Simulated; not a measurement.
# Diffusion barrier of K in Si

How high is the barrier in Si when interstitial K hops to an equivalent place? Supercell of 16 sites with charge +1; relaxed ends, then a climbing-image band.

Program: an electronic-structure code. Level of theory: DFT PBEsol, scalar-relativistic, plane waves, PAW. These are calculated values, not measurements.

## Step 1: The system as given

It takes space group Fd-3m (No. 227, cubic). The conventional cell has a = 5.444 Å, b = 5.444 Å, c = 5.444 Å, α = 90.00°, β = 90.00°, γ = 90.00°. Si (site symmetry -43m) is surrounded by 4 Si at 2.36 Å.

As a file:

```xyz
2
Lattice="0.0000 2.7219 2.7219 2.7219 0.0000 2.7219 2.7219 2.7219 0.0000" Properties=species:S:1:pos:R:3 pbc="T T T"
Si    4.0828    4.0828    4.0828
Si    2.7219    2.7219    2.7219
```

Source of the structure: the Materials Project (structure only).

## Step 2: A first look at the start

input.yaml

```yaml
crystal:
  lattice:
    - [0.0, 2.72185119, 2.72185119]
    - [2.72185119, 0.0, 2.72185119]
    - [2.72185119, 2.72185119, 0.0]
  atoms:
    - { symbol: Si, position: [0.75, 0.75, 0.75] }
    - { symbol: Si, position: [0.5, 0.5, 0.5] }
basis:
  ecutwfc: 420
kpoints:
  mp_grid: { grid: [6, 6, 6] }
hamiltonian:
  xc: pbesol
scf:
  occupations: { method: gaussian, width: 0.1 }
output:
  forces: true
  stress: true
  eigenvalues: true
```

Launch:

```sh
dft run input.yaml --threads 4 --pin off --max-ram 10240MiB --backend cpu --events-out ev --progress --plain --runs-dir out
```

Log, shortened:

```text
[...]
SCF converged after 6 iterations
Free energy (F): -1242.959083 eV
[...]
E sigma→0 (E₀):  -1242.959083 eV
Entropy (-TS):   -0.000000 eV (-0.000 meV/atom)
Fermi energy:    6.410417 eV
[...]
--- Forces (eV/Å), atoms counted from 1 ---
  atom   1  Si     0.00000000     0.00000000    -0.00000000
  atom   2  Si     0.00000000    -0.00000000     0.00000000
[...]
--- Stress (GPa, compression-positive) ---
       -0.441901      -0.000000      -0.000000
       -0.000000      -0.441901      -0.000000
        0.000000      -0.000000      -0.441901
  P = ⅓ Tr σ = -0.4419 GPa (-4.419 kbar)
--- Band table (eV; the first three rows and the last of 16) ---
  k-point 0: bands = ["-5.8255", "6.1153", "6.1153", "6.1153", "8.6284", "8.6284", "8.6284", "9.3443"]
[...]
```

Wall time 0.23 s (4 threads of AMD EPYC 9R45 (Zen 5), shared host); peak memory 0.33 GiB.

The probe gives pressure -0.4 GPa, largest force 0.00 eV/Å, gap on this mesh 0.60 eV. By this gap the next run takes a mesh of 8×8×8 and a smearing of 0.02 eV.

## Step 3: Relaxing cell and atoms

Changes to input.yaml since step 2:

```diff
@@ -11,3 +11,3 @@
 kpoints:
-  mp_grid: { grid: [6, 6, 6] }
+  mp_grid: { grid: [8, 8, 8] }
 hamiltonian:
@@ -15,3 +15,3 @@
 scf:
-  occupations: { method: gaussian, width: 0.1 }
+  occupations: { method: gaussian, width: 0.02 }
 output:
@@ -20 +20,6 @@
   eigenvalues: true
+relax:
+  adjacent_minimum: "off"
+  f_tol: 0.005
+  max_steps: 80
+  cell: { stress_tol: 0.05 }
```

Launch:

```sh
dft run input.yaml --threads 4 --pin off --max-ram 10240MiB --backend cpu --events-out ev --progress --plain --runs-dir out
```

Log:

```text
Warning: RAYON_NUM_THREADS=4 ignored (pool sized by the plan → 4); use --threads N
Engine: dft, x86_64-unknown-linux-gnu
Pseudopotentials: kind: paw
Pseudopotential: Si, paw, valence charge 4, recommended cutoff 420 eV (normal), Si.paw
Functional definition: PBEsol
  exchange = pbesol_x
  correlation = pbesol_c
Crystal: 2 atoms, lattice volume = 40.330 Å³
Basis set: ecut = 420 eV, 749 PW (Γ), exchange–correlation on 54×54×54 points (8 copies of the dense FFT grid, shifted against one another)
Bands: 8, of which v1, the nominal top of the filled ones, is band 4 counted from 1 (3 counted from 0)
Symmetry: 48 space group operations
Space group: Fd-3m (ITA 227), of the structure as read, at distance tolerance 3.4e-5 Å
k-points: 29 of 512
Non-local potential: Si, projectors of the file, l = 0: 2, l = 1: 2, l = 2: 2
PAW form: soft (Blöchl's): semilocal exchange-correlation on the pseudo side does not see the compensation charge
PAW frozen core: Si, regenerated for the run's functional, and the local potential with it (the file was generated under x = pbe(κ = 0.804, μ = 0.2195149727645171), c = pbe(β = 0.06672455060314922))
PAW one-centre angular grid: Si, 110 points (default); XC on 64 Gauss nodes
Initial density: superposition of atomic densities (neutral atoms: chi_scale 0, normalization atom), corrected by the library's trained network
Initial wavefunctions: pseudopotential atomic-orbital guess
Functional: x = pbesol(κ = 0.804, μ = 0.12345679012345678), c = pbesol(β = 0.046)
SCF iter   1: F=—  HF=-1242.980951 eV  |F-HF|=—  |Δ(HF+E_count)|=         —  Δρ=2.87e-3  dr2=3.78e-3  ethr=1.77e-3  ⟨swp⟩=6.1  Hψ=2110  notcnv=0
preconditioner: auto → none  [insulator: Δε(μ)=0.497 eV  Ē_g=9.392 eV  σ=0.020 eV  W_gap=1.00  n_scr=8 (ndim 8)  ℏωp=16.5 eV  f_vac=0.000  D(μ)=0.00/eV (n_scr^D=0)  ε∞_Penn≈4.1]
SCF iter   2: F=—  HF=-1242.980526 eV  |F-HF|=—  |Δ(HF+E_count)|=   4.24e-4  Δρ=1.09e-3  dr2=4.53e-4  ethr=4.72e-5  ⟨swp⟩=2.5  Hψ=595  notcnv=0
SCF iter   3: F=—  HF=-1242.980505 eV  |F-HF|=—  |Δ(HF+E_count)|=   2.14e-5  Δρ=1.78e-4  dr2=7.82e-6  ethr=5.66e-6  ⟨swp⟩=2.0  Hψ=348  notcnv=0
SCF iter   4: F=—  HF=-1242.980501 eV  |F-HF|=—  |Δ(HF+E_count)|=   3.50e-6  Δρ=1.69e-5  dr2=8.77e-8  ethr=9.77e-8  ⟨swp⟩=2.0  Hψ=328  notcnv=0
iter 5 did not close the SCF: its close was put off for the readings that it lacked (scf_convergence_deferred on its scf_iter line)
SCF iter   5: F=-1242.980501 eV  HF=-1242.980501 eV  |F-HF|=5.43e-10  |Δ(HF+E_count)|=   1.45e-8  Δρ=4.72e-6  dr2=4.99e-9  ethr=1.10e-9  ⟨swp⟩=1.9  Hψ=310  notcnv=0
SCF iter   6: F=-1242.980501 eV  HF=-1242.980501 eV  |F-HF|=1.91e-11  |Δ(HF+E_count)|=  8.68e-10  Δρ=4.56e-7  dr2=5.58e-11  ethr=6.24e-11  ⟨swp⟩=1.6  Hψ=715  notcnv=0
SCF 1 converged in 6 iterations: F = -1242.980501 eV  dr2 = 5.58e-11
relax step   1: F+E_penalty+E_count = -1242.98050141 eV  Δ(F+E_penalty+E_count) = +0.000e0 eV  max|allowed force component| = 9.252e-18 eV/Å  Δτ_max = 0.0000 Å  P = -0.506 GPa  Ω = 40.330 Å³  (6 SCF iters, dr2 threshold 1.00e-7 eV, accepted)
Crystal: 2 atoms, lattice volume = 40.161 Å³
Initial density: handed on by an earlier stage of this run
Initial wavefunctions: those handed on with the density
iter 1 solved again at ethr=4.12e-7 eV; its pass at ethr=3.10e-3 eV (dr2=3.30e-5 eV) is discarded
SCF iter   1: F=—  HF=-1242.980878 eV  |F-HF|=—  |Δ(HF+E_count)|=         —  Δρ=2.45e-4  dr2=3.42e-5  ethr=4.12e-7  ⟨swp⟩=2.0  Hψ=2106  notcnv=0
preconditioner: auto → none  [insulator: Δε(μ)=0.515 eV  Ē_g=9.420 eV  σ=0.020 eV  W_gap=1.00  n_scr=8 (ndim 8)  ℏωp=16.6 eV  f_vac=0.000  D(μ)=0.00/eV (n_scr^D=0)  ε∞_Penn≈4.1]
SCF iter   2: F=—  HF=-1242.980860 eV  |F-HF|=—  |Δ(HF+E_count)|=   1.75e-5  Δρ=9.22e-5  dr2=4.27e-6  ethr=4.12e-7  ⟨swp⟩=1.6  Hψ=287  notcnv=0
SCF iter   3: F=-1242.980859 eV  HF=-1242.980859 eV  |F-HF|=5.16e-9  |Δ(HF+E_count)|=   1.22e-6  Δρ=1.06e-5  dr2=3.24e-8  ethr=2.50e-9  ⟨swp⟩=3.3  Hψ=1057  notcnv=0
SCF 2 converged in 3 iterations: F = -1242.980859 eV  dr2 = 3.24e-8
relax step   2: F+E_penalty+E_count = -1242.98085909 eV  Δ(F+E_penalty+E_count) = -3.577e-4 eV  max|allowed force component| = 2.313e-17 eV/Å  Δτ_max = 0.0000 Å  P = -0.118 GPa  Ω = 40.161 Å³  energy of the carried Pulay correction = +2.954e-5 eV  (3 SCF iters, dr2 threshold 2.00e-7 eV, accepted)
Crystal: 2 atoms, lattice volume = 40.111 Å³
iter 1 solved again at ethr=3.95e-8 eV; its pass at ethr=3.10e-3 eV (dr2=3.16e-6 eV) is discarded
SCF iter   1: F=—  HF=-1242.980894 eV  |F-HF|=—  |Δ(HF+E_count)|=         —  Δρ=7.71e-5  dr2=3.27e-6  ethr=3.95e-8  ⟨swp⟩=2.0  Hψ=2095  notcnv=0
preconditioner: auto → none  [insulator: Δε(μ)=0.511 eV  Ē_g=9.425 eV  σ=0.020 eV  W_gap=1.00  n_scr=8 (ndim 8)  ℏωp=16.6 eV  f_vac=0.000  D(μ)=0.00/eV (n_scr^D=0)  ε∞_Penn≈4.1]
SCF iter   2: F=—  HF=-1242.980887 eV  |F-HF|=—  |Δ(HF+E_count)|=   7.31e-6  Δρ=3.06e-5  dr2=4.48e-7  ethr=3.95e-8  ⟨swp⟩=1.5  Hψ=275  notcnv=0
SCF iter   3: F=-1242.980887 eV  HF=-1242.980887 eV  |F-HF|=1.45e-9  |Δ(HF+E_count)|=   9.42e-8  Δρ=3.86e-6  dr2=4.17e-9  ethr=4.35e-10  ⟨swp⟩=3.0  Hψ=924  notcnv=0
SCF 3 converged in 3 iterations: F = -1242.980887 eV  dr2 = 4.17e-9
relax step   3: F+E_penalty+E_count = -1242.98088670 eV  Δ(F+E_penalty+E_count) = -2.762e-5 eV  max|allowed force component| = 5.204e-17 eV/Å  Δτ_max = 0.0000 Å  P = +0.001 GPa  Ω = 40.111 Å³  energy of the carried Pulay correction = +3.850e-5 eV  (3 SCF iters, dr2 threshold 3.48e-8 eV, accepted)
Initial wavefunctions: pseudopotential atomic-orbital guess (no wavefunctions were taken with the density)
iter 1 solved again at ethr=8.87e-8 eV; its pass at ethr=3.10e-3 eV (dr2=7.10e-6 eV) is discarded
SCF iter   1: F=—  HF=-1242.980850 eV  |F-HF|=—  |Δ(HF+E_count)|=         —  Δρ=5.97e-6  dr2=5.03e-9  ethr=8.87e-8  ⟨swp⟩=3.0  Hψ=2827  notcnv=0
preconditioner: auto → none  [insulator: Δε(μ)=0.510 eV  Ē_g=9.425 eV  σ=0.020 eV  W_gap=1.00  n_scr=8 (ndim 8)  ℏωp=16.6 eV  f_vac=0.000  D(μ)=0.00/eV (n_scr^D=0)  ε∞_Penn≈4.1]
SCF iter   2: F=—  HF=-1242.980843 eV  |F-HF|=—  |Δ(HF+E_count)|=   7.01e-6  Δρ=2.95e-6  dr2=1.25e-9  ethr=6.29e-11  ⟨swp⟩=2.2  Hψ=344  notcnv=0
SCF iter   3: F=-1242.980843 eV  HF=-1242.980843 eV  |F-HF|=2.96e-12  |Δ(HF+E_count)|=   2.44e-9  Δρ=1.29e-7  dr2=4.94e-12  ethr=1.00e-12  ⟨swp⟩=4.3  Hψ=1079  notcnv=0
SCF 4 converged in 3 iterations: F = -1242.980843 eV  dr2 = 4.94e-12
relax step   4: F+E_penalty+E_count = -1242.98084310 eV  Δ(F+E_penalty+E_count) = +4.361e-5 eV  max|allowed force component| = 3.238e-17 eV/Å  Δτ_max = 0.0000 Å  P = -0.001 GPa  Ω = 40.111 Å³  stress off target by 9.78e-4 GPa  SCF on the basis re-selected at this cell (its energy is not comparable with the rows above)  (3 SCF iters)
basis re-selected at this cell: Δ(F+E_penalty+E_count) = +4.361e-5 eV, ΔP = -0.002 GPa vs the last step (what re-selecting the basis moved, of the pressure what is left beyond the Pulay correction that the steps carried, after the strain that the cell walked since its last selection, with what the two solves' SCF thresholds leave and, on support functions, any second-order correction that the steps lacked; it is no measure of the basis error at this ecutwfc). This SCF's stress stands 9.78e-4 GPa from its target on what of the cell is left free (relax.cell.stress_tol is 5.00e-2 GPa) and its largest allowed force component is 3.24e-17 eV/Å (relax.f_tol is 5.00e-3 eV/Å): within both
SCF converged after 3 iterations
Free energy (F): -1242.980843 eV
Harris-Foulkes:  -1242.980843 eV  (|F-HF|=2.96e-12)
Internal energy: -1242.980843 eV  (E = F + TS)
E sigma→0 (E₀):  -1242.980843 eV
Fermi energy:    6.420047 eV
--- Per-component energies (eV) ---
  E_band       = 8.680262
  E_kinetic    = 80.539834
  E_local      = -54.725440  (includes V_loc(G=0)·N_el)
  E_nonlocal   = 52.099475
  E_hartree    = 14.663448
  E_xc         = -109.326820
  E_vxc        = -93.621448  (∫ρ·V_xc dr)
  E_paw        = -997.894479  (= ΣΔE_a)
  E_vpaw       = -4.939052  (= ΣTr[D̂ρ^β])
  E_aug_tail   = 0.000012  (compensation charges beyond the density's cutoff)
  E_ewald      = -228.399994
  E_core_change = 0.063121  (= ΣΔE_core)
  E_smearing   = -0.000000  (= −TS)
  E_closure    = 0.000000  (closes the sum)
  Σ components = -1242.980843   (vs F -1242.980843, Δ=0.00e0)
--- Forces (eV/Å), atoms counted from 1 ---
  atom   1  Si    -0.00000000     0.00000000     0.00000000
  atom   2  Si     0.00000000     0.00000000    -0.00000000
  max |Σ_I F_I| component: 2.78e-17 eV/Å
--- Stress (GPa, compression-positive) ---
       -0.000978      -0.000000      -0.000000
       -0.000000      -0.000978      -0.000000
       -0.000000      -0.000000      -0.000978
  P = ⅓ Tr σ = -0.0010 GPa (-0.010 kbar)
--- Band table (eV; the first three rows and the last of 29) ---
  k-point 0: bands = ["-5.8112", "6.1653", "6.1653", "6.1653", "8.6838", "8.6838", "8.6838", "9.4561"]
  k-point 1: bands = ["-5.6067", "4.5530", "5.8735", "5.8735", "8.6045", "9.1106", "9.1106", "10.8091"]
  k-point 2: bands = ["-5.0095", "2.2171", "5.4014", "5.4014", "8.1181", "9.6238", "9.6238", "12.9904"]
  k-point 28: bands = ["-1.4895", "-1.4895", "2.2683", "2.2683", "10.3403", "10.3403", "11.1030", "11.1030"]
--- Relaxed structure (3 steps of the walk, 3 accepted, 1 SCFs on fresh bases) ---
  F+E_penalty+E_count = -1242.98084310 eV   max|allowed force component| = 3.238e-17 eV/Å   (the final SCF, on the basis selected at the relaxed cell)
  cell:  # Å, volume = 40.1106 Å³
    - [1.7515341363078591e-34, 2.7169171375931307, 2.7169171375931307]
    - [2.7169171375931307, -9.426438260856841e-34, 2.7169171375931307]
    - [2.7169171375931307, 2.7169171375931307, -8.6939785311281e-34]
  atoms:
    - { symbol: Si, position: [0.7499999999999998, 0.7499999999999998, 0.7499999999999998] }
    - { symbol: Si, position: [0.49999999999999994, 0.49999999999999994, 0.49999999999999994] }
```

Run time: 0.69 s. Hardware: 4 threads of AMD EPYC 9R45 (Zen 5), shared host; peak memory 0.36 GiB.

Relaxation path:

| step | E - E(step 1) (eV/cell) | largest force component (eV/Å) | pressure (GPa) | volume (Å³) |
| --- | --- | --- | --- | --- |
| 1 | 0.0000 | 0.0000 | -0.51 | 40.33 |
| 2 | -0.0004 | 0.0000 | -0.12 | 40.16 |
| 3 | -0.0004 | 0.0000 | 0.00 | 40.11 |
| 4 | -0.0003 | 0.0000 | 0.00 | 40.11 |

Step 1 is the start. Step 4 repeats the geometry before it on a plane-wave basis chosen anew for that cell, so its energy need not be comparable with the rows above.

Lengths and angles in the start's conventional setting:

|  | before | after | change |
| --- | --- | --- | --- |
| a (Å) | 5.444 | 5.434 | -0.2 % |
| b (Å) | 5.444 | 5.434 | -0.2 % |
| c (Å) | 5.444 | 5.434 | -0.2 % |
| volume (Å³/atom) | 20.16 | 20.06 | -0.5 % |
| shortest distance (Å) | 2.357 | 2.353 | -0.2 % |
| space group (0.01 Å) | Fd-3m | Fd-3m | same |

The run keeps the 48 symmetry operations of the start, so it could not have lowered the symmetry.

## Step 4: Relaxing again on a mesh for the new cell

Changes to input.yaml since step 3:

```diff
@@ -2,5 +2,5 @@
   lattice:
-    - [0.0, 2.72185119, 2.72185119]
-    - [2.72185119, 0.0, 2.72185119]
-    - [2.72185119, 2.72185119, 0.0]
+    - [0.0, 2.7169171376, 2.7169171376]
+    - [2.7169171376, 0.0, 2.7169171376]
+    - [2.7169171376, 2.7169171376, 0.0]
   atoms:
@@ -11,3 +11,3 @@
 kpoints:
-  mp_grid: { grid: [8, 8, 8] }
+  mp_grid: { grid: [12, 12, 12] }
 hamiltonian:
```

Launch:

```sh
dft run input.yaml --threads 4 --pin off --max-ram 10240MiB --backend cpu --events-out ev --progress --plain --runs-dir out
```

Log, shortened:

```text
Warning: RAYON_NUM_THREADS=4 ignored (pool sized by the plan → 4); use --threads N
[...]
[... 3 set-up lines as earlier in the session ...]
[...]
Crystal: 2 atoms, lattice volume = 40.111 Å³
Basis set: ecut = 420 eV, 749 PW (Γ), exchange–correlation on 54×54×54 points (8 copies of the dense FFT grid, shifted against one another)
[...]
--- Relaxed structure (1 steps of the walk, 1 accepted, 1 SCFs on fresh bases) ---
  F+E_penalty+E_count = -1242.98496677 eV   max|allowed force component| = 1.388e-17 eV/Å   (the final SCF, on the basis selected at the relaxed cell)
  cell:  # Å, volume = 40.1106 Å³
    - [0.0, 2.7169171376, 2.7169171376]
    - [2.7169171376, 0.0, 2.7169171376]
    - [2.7169171376, 2.7169171376, 0.0]
  atoms:
    - { symbol: Si, position: [0.7499999999999999, 0.7499999999999999, 0.7499999999999999] }
    - { symbol: Si, position: [0.49999999999999994, 0.49999999999999994, 0.49999999999999994] }
```

Wall time 0.71 s (4 threads of AMD EPYC 9R45 (Zen 5), shared host); peak memory 0.39 GiB.

Relaxation path:

| step | energy from step 1 (eV/cell) | largest force component (eV/Å) | pressure (GPa) | volume (Å³) |
| --- | --- | --- | --- | --- |
| 1 | 0.0000 | 0.0000 | -0.01 | 40.11 |
| 2 | 0.0000 | 0.0000 | -0.01 | 40.11 |

Step 1 is the start. Step 2 repeats the geometry before it on a plane-wave basis chosen anew for that cell, so its energy need not be comparable with the rows above.

Lengths and angles in the start's conventional setting:

|  | before | after | change |
| --- | --- | --- | --- |
| a (Å) | 5.434 | 5.434 | 0.0 % |
| b (Å) | 5.434 | 5.434 | 0.0 % |
| c (Å) | 5.434 | 5.434 | 0.0 % |
| volume (Å³/atom) | 20.06 | 20.06 | 0.0 % |
| shortest distance (Å) | 2.353 | 2.353 | 0.0 % |
| space group (0.01 Å) | Fd-3m | Fd-3m | same |

The run keeps the 48 symmetry operations of the start, so it could not have lowered the symmetry.

## Step 5: The same system, input altered

Changes to input.yaml since step 4:

```diff
@@ -15,11 +15,7 @@
 scf:
-  occupations: { method: gaussian, width: 0.02 }
+  occupations: { method: fixed }
+  max_iter: 50
 output:
   forces: true
+  eigenvalues: true
   stress: true
-  eigenvalues: true
-relax:
-  adjacent_minimum: "off"
-  f_tol: 0.005
-  max_steps: 80
-  cell: { stress_tol: 0.05 }
```

Launch:

```sh
dft run input.yaml --threads 4 --pin off --max-ram 10240MiB --backend cpu --events-out ev --progress --plain --runs-dir out
```

Log, shortened:

```text
Warning: RAYON_NUM_THREADS=4 ignored (pool sized by the plan → 4); use --threads N
[...]
[... 3 set-up lines as earlier in the session ...]
[...]
Crystal: 2 atoms, lattice volume = 40.111 Å³
Basis set: ecut = 420 eV, 749 PW (Γ), exchange–correlation on 54×54×54 points (8 copies of the dense FFT grid, shifted against one another)
[...]
--- Forces (eV/Å), atoms counted from 1 ---
  atom   1  Si     0.00000000     0.00000000     0.00000000
  atom   2  Si     0.00000000     0.00000000    -0.00000000
[...]
--- Stress (GPa, compression-positive) ---
       -0.008933      -0.000000       0.000000
       -0.000000      -0.008933      -0.000000
       -0.000000       0.000000      -0.008933
  P = ⅓ Tr σ = -0.0089 GPa (-0.089 kbar)
--- Band table (eV; the first three rows and the last of 72) ---
  k-point 0: bands = ["-5.8126", "6.1634", "6.1634", "6.1634", "8.6828", "8.6828", "8.6828", "9.4543"]
[...]
```

Run time: 0.3 s. Hardware: 4 threads of AMD EPYC 9R45 (Zen 5), shared host; peak memory 0.37 GiB.

## Step 6: A look at that input

The program finished normally. That alone doesn't make the input a sound one.

Fixed occupations are right only where a gap separates filled from empty bands at every k-point. This system has one (0.46 eV on the mesh), so they are sound here.

The occupations need no remedy; a run with other occupations serves as a check.

```tsv
run	ending	energy change	pressure (GPa)	gap (eV)	force (eV/Å)	cycles	time
step 4	converged	0	0.0	0.46	0.00	-	0.71 s
altered	converged	0.0 meV/atom (σ→0)	0.0	0.46	0.00	6	0.3 s
```

The changed input (smearing) leaves the energy the same to the digits printed.

## Step 7: Relaxing the first end

The supercell's rows are 0 -2 2; 0 0 2; -2 0 2 in vectors of the relaxed cell. Atom 17 is the K that will move.

input.yaml

```yaml
crystal:
  lattice:
    - [0.0, 5.4338342752, -5.4338342752]
    - [5.4338342752, 5.4338342752, 0.0]
    - [5.4338342752, 0.0, -5.4338342752]
  atoms:
    - { symbol: Si, position: [0.125, 0.125, 0.125] }
    - { symbol: Si, position: [0.125, 0.625, 0.125] }
    - { symbol: Si, position: [0.625, 0.125, 0.125] }
    - { symbol: Si, position: [0.625, 0.625, 0.125] }
    - { symbol: Si, position: [0.125, 0.125, 0.625] }
    - { symbol: Si, position: [0.125, 0.625, 0.625] }
    - { symbol: Si, position: [0.625, 0.125, 0.625] }
    - { symbol: Si, position: [0.625, 0.625, 0.625] }
    - { symbol: Si, position: [0.25, 0.75, 0.25] }
    - { symbol: Si, position: [0.25, 0.25, 0.25] }
    - { symbol: Si, position: [0.75, 0.75, 0.25] }
    - { symbol: Si, position: [0.75, 0.25, 0.25] }
    - { symbol: Si, position: [0.25, 0.75, 0.75] }
    - { symbol: Si, position: [0.25, 0.25, 0.75] }
    - { symbol: Si, position: [0.75, 0.75, 0.75] }
    - { symbol: Si, position: [0.75, 0.25, 0.75] }
    - { symbol: K, position: [-0.0161159368, 0.0092561417, 0.0156327396] }
total_charge: 1
basis:
  ecutwfc: 420
  xc_grid: 2
kpoints:
  mp_grid: { grid: [3, 3, 3], shift: [0.0, 0.0, 0.0] }
hamiltonian:
  xc: pbesol
scf:
  occupations: { method: gaussian, width: 0.02 }
output:
  forces: true
  stress: false
  eigenvalues: true
  write_density: true
  write_potential: true
  elf: true
  volumetric_format: npy
relax:
  adjacent_minimum: "off"
  f_tol: 0.02
  max_steps: 60
```

Launch:

```sh
dft run input.yaml --threads 4 --pin off --max-ram 10240MiB --backend cpu --events-out ev --progress --plain --runs-dir out
```

Log, shortened:

```text
Warning: RAYON_NUM_THREADS=4 ignored (pool sized by the plan → 4); use --threads N
[...]
[... 2 set-up lines as earlier in the session ...]
Pseudopotential: K, paw, valence charge 9, recommended cutoff 420 eV (normal), K.paw
[... 1 set-up line as earlier in the session ...]
[...]
Crystal: 17 atoms, lattice volume = 320.885 Å³
[...]
relax step   4: F+E_penalty+E_count = -11462.66720932 eV  Δ(F+E_penalty+E_count) = -9.112e-4 eV  max|allowed force component| = 1.102e-3 eV/Å  Δτ_max = 0.0070 Å  (4 SCF iters, dr2 threshold 4.11e-7 eV, accepted)
[...]
SCF iter   2: F=-11462.667209 eV  HF=-11462.667209 eV  |F-HF|=4.37e-11  |Δ(HF+E_count)|=   2.75e-5  Δρ=3.60e-6  dr2=7.49e-8  ethr=1.39e-10  ⟨swp⟩=6.0  Hψ=4340  notcnv=0
[...]
```

[end of part 1 of 2]
